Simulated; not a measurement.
# MgO (Fm-3m): all-electron LAPW single point in Python

Aim: an all-electron LAPW single point, for MgO (Fm-3m), run from a script.

The COD entry's cell or inner coordinates are ideal or old and differ from later refinements, so a difference from it is no clean test against experiment.

All numbers are computed with an electronic-structure code through its Python package. Level of theory: DFT PBE, all-electron LAPW.

**The experiment to reproduce.**

“Electronic structure of alkaline earth and post-transition metal oxides”, 2009, arxiv:0908.1581 quotes, for a bulk crystal of MgO: band gap 7.83 eV.

How close the calculation comes is told below.

**1. The system**

The structure is cubic, space group Fm-3m (No. 225). The conventional cell has a = 4.217 Å, b = 4.217 Å, c = 4.217 Å, α = 90.00°, β = 90.00°, γ = 90.00°. Mg (site symmetry m-3m) is surrounded by 6 O at 2.11 Å. O (site symmetry m-3m) has 6 Mg at 2.11 Å as nearest neighbours.

The script holds or builds the structure itself.

**2. The code**

The input, run_lapw.py:

```python
# -*- coding: utf-8 -*-
'''MgO with all its electrons on LAPW.'''

import warnings

import dft as az
import numpy as np
import pandas as pd
from pymatgen.core import Structure

SETTINGS = {
    'kmesh': (6, 6, 6),
    'smearing': 'Fixed',
    'mixing_beta': 0.5,
    'tolerance': 1e-05,
    'max_iterations': 150,
}

warnings.simplefilter('ignore', az.DeckWarning)

system = (
    az.Lattice.of((0.0, 2.1085, 2.1085), (2.1085, 0.0, 2.1085), (2.1085, 2.1085, 0.0))
    .atom('Mg', (0.0, 0.0, 0.0))
    .atom('O', (0.5, 0.5, 0.5))
)

setup = (
    system.calculation()
    .functional(az.Functional.PBE)
    .kpoints(*SETTINGS['kmesh'], shift=0.5)
    .occupations(SETTINGS['smearing'])
    .mixing('broyden', beta=SETTINGS['mixing_beta'])
    .scf(tolerance=SETTINGS['tolerance'], max_iterations=SETTINGS['max_iterations'], lower_state_search='off')
    .pseudopotentials('all_electron', lapw=True)
    .band_table()
    .forces()
)
session = setup.session()
planned = session.plan(threads=1)
result = planned.execute()
summary = result.report

n_atoms = len(summary['lattice']['sites'])
print('F =', round(summary['free_energy_ev'], 4), 'eV for', n_atoms, 'atoms')
print('E(sigma -> 0) =', round(summary['energy_sigma0_ev'], 4), 'eV, TS =', round(summary['entropy_ts_ev'], 5), 'eV')
print('closed by', summary['closed_by'], 'after', summary['n_iterations'], 'iterations')

print('band  energy (eV)  occupation, at k =', summary['kpoints_frac'][0])
for band, (e, occ) in enumerate(zip(summary['eigenvalues_ev'][0], summary['occupations'][0]), start=1):
    print(f'{band:4d} {e:12.4f} {occ:9.4f}')

# forces, one row an atom
table = pd.DataFrame(summary['forces_ev_ang'], columns=['fx', 'fy', 'fz'])
table.insert(0, 'atom', [site['symbol'] for site in summary['lattice']['sites']])
print(table.round(4).to_string())

final = Structure(result.lattice.cell_ang, [s.symbol for s in result.lattice.sites], [s.position_frac for s in result.lattice.sites])
distances = np.array([n.nn_distance for shell in final.get_all_neighbors(5.0) for n in shell])
values, counts = np.unique(distances.round(2), return_counts=True)
print('distance (A)  neighbours per atom')
for value, count in list(zip(values, counts))[:14]:
    print(f'{value:10.2f} {count / len(final):10.2f}')

errors = summary['lapw_basis_errors']
print(f'estimated basis error {1000 * errors["total_ev_per_atom"]:.3f} meV/atom, target {1000 * errors["basis_error_target_ev_per_atom"]:.3f}')
for sphere in errors['spheres']:
    print(f'  {sphere["species"]:2s} muffin-tin radius {sphere["muffin_tin_radius_ang"]:.3f} A, core shells {sphere["core_shells"]}')
```

**3. The calls as engine input**

The engine receives this input:

```yaml
crystal:
  lattice:
    - [0.0, 2.1085, 2.1085]
    - [2.1085, 0.0, 2.1085]
    - [2.1085, 2.1085, 0.0]
  atoms:
    - { symbol: Mg, position: [0.0, 0.0, 0.0] }
    - { symbol: O, position: [0.5, 0.5, 0.5] }
kpoints:
  mp_grid:
    grid: [6, 6, 6]
    shift: [0.5, 0.5, 0.5]
hamiltonian:
  xc: pbe
  pseudopotentials:
    kind: all_electron
    lapw: {}
scf:
  max_iter: 150
  convergence:
    dr2_threshold: 1.0e-05
  lower_state_search: "off"
  mixing:
    algorithm: broyden
    beta: 0.5
  occupations:
    method: fixed
output:
  forces: true
  eigenvalues: true
```

**4. The run**

Launch:

```bash
> python run_lapw.py
```

Log:

```text
F = -7502.6581 eV for 2 atoms
E(sigma -> 0) = -7502.6581 eV, TS = 0.0 eV
closed by deck_thresholds after 6 iterations
band  energy (eV)  occupation, at k = [0.08333333333333333, 0.08333333333333333, 0.08333333333333333]
   1    -495.3582    2.0000
   2     -64.5157    2.0000
   3     -31.2470    2.0000
   4     -31.2418    2.0000
   5     -31.2418    2.0000
   6      -9.3457    2.0000
   7       7.3399    2.0000
   8       7.7623    2.0000
   9       7.7623    2.0000
  10      12.9677    0.0000
  11      22.6396    0.0000
  12      23.7692    0.0000
  13      23.7692    0.0000
  atom   fx   fy   fz
0   Mg  0.0 -0.0 -0.0
1    O  0.0  0.0 -0.0
distance (A)  neighbours per atom
      2.11       6.00
      2.98      12.00
      3.65       8.00
      4.22       6.00
      4.71      24.00
estimated basis error 0.099 meV/atom, target 0.250
  O  muffin-tin radius 1.034 A, core shells 0
  Mg muffin-tin radius 1.075 A, core shells 1
```

Run time: 1.9 s. Hardware: 1 thread of AMD EPYC 9R45 (Zen 5), shared host; peak memory 0.41 GiB.

Lines on the test bed's own set-up are left out of the output.

A comment line of the script is reworded here; the code is as run.

**5. What the engine kept of the run**

From the engine's report, whether the script printed it or not:

```
                                                                  item        value
                                                     SCF cycles in all            6
                                                       k-points solved           28
                                                           plane waves          307
                                                                 bands           13
                                                     valence electrons           18
                                                      free energy (eV)  -7502.65809
                                                      Fermi level (eV)        7.762
lowest empty less highest filled level on the mesh, by band count (eV)        5.205
```

**6. Outcome**

| quantity | value |
| --- | --- |
| free energy | -7502.6581 eV (-3751.3290 eV/atom) |
| gap on the mesh | 5.21 eV |
| largest force | 0.000 eV/Å |

What this shows: On the mesh the gap is 5.21 eV; the true edges may lie between its points. Measured gap of MgO: 7.83 eV (quoted in “Electronic structure of alkaline earth and post-transition metal oxides”, 2009, arxiv:0908.1581). This calculation gives 5.21 eV (-33.5 %). Semilocal functionals underestimate gaps, which is the main cause of such a shortfall; excitons and temperature, left out, lower measured gaps and so can't explain it. All forces vanish by symmetry. Reading the output:
- Energy and stress may still move on a finer k-point mesh.
- The mesh has less symmetry than the crystal, which the program warned of.
- Of the deposited cell: the entry's cell lengths or inner coordinates differ somewhat from later room-temperature determinations.
- Levels are Kohn-Sham eigenvalues on this mesh.
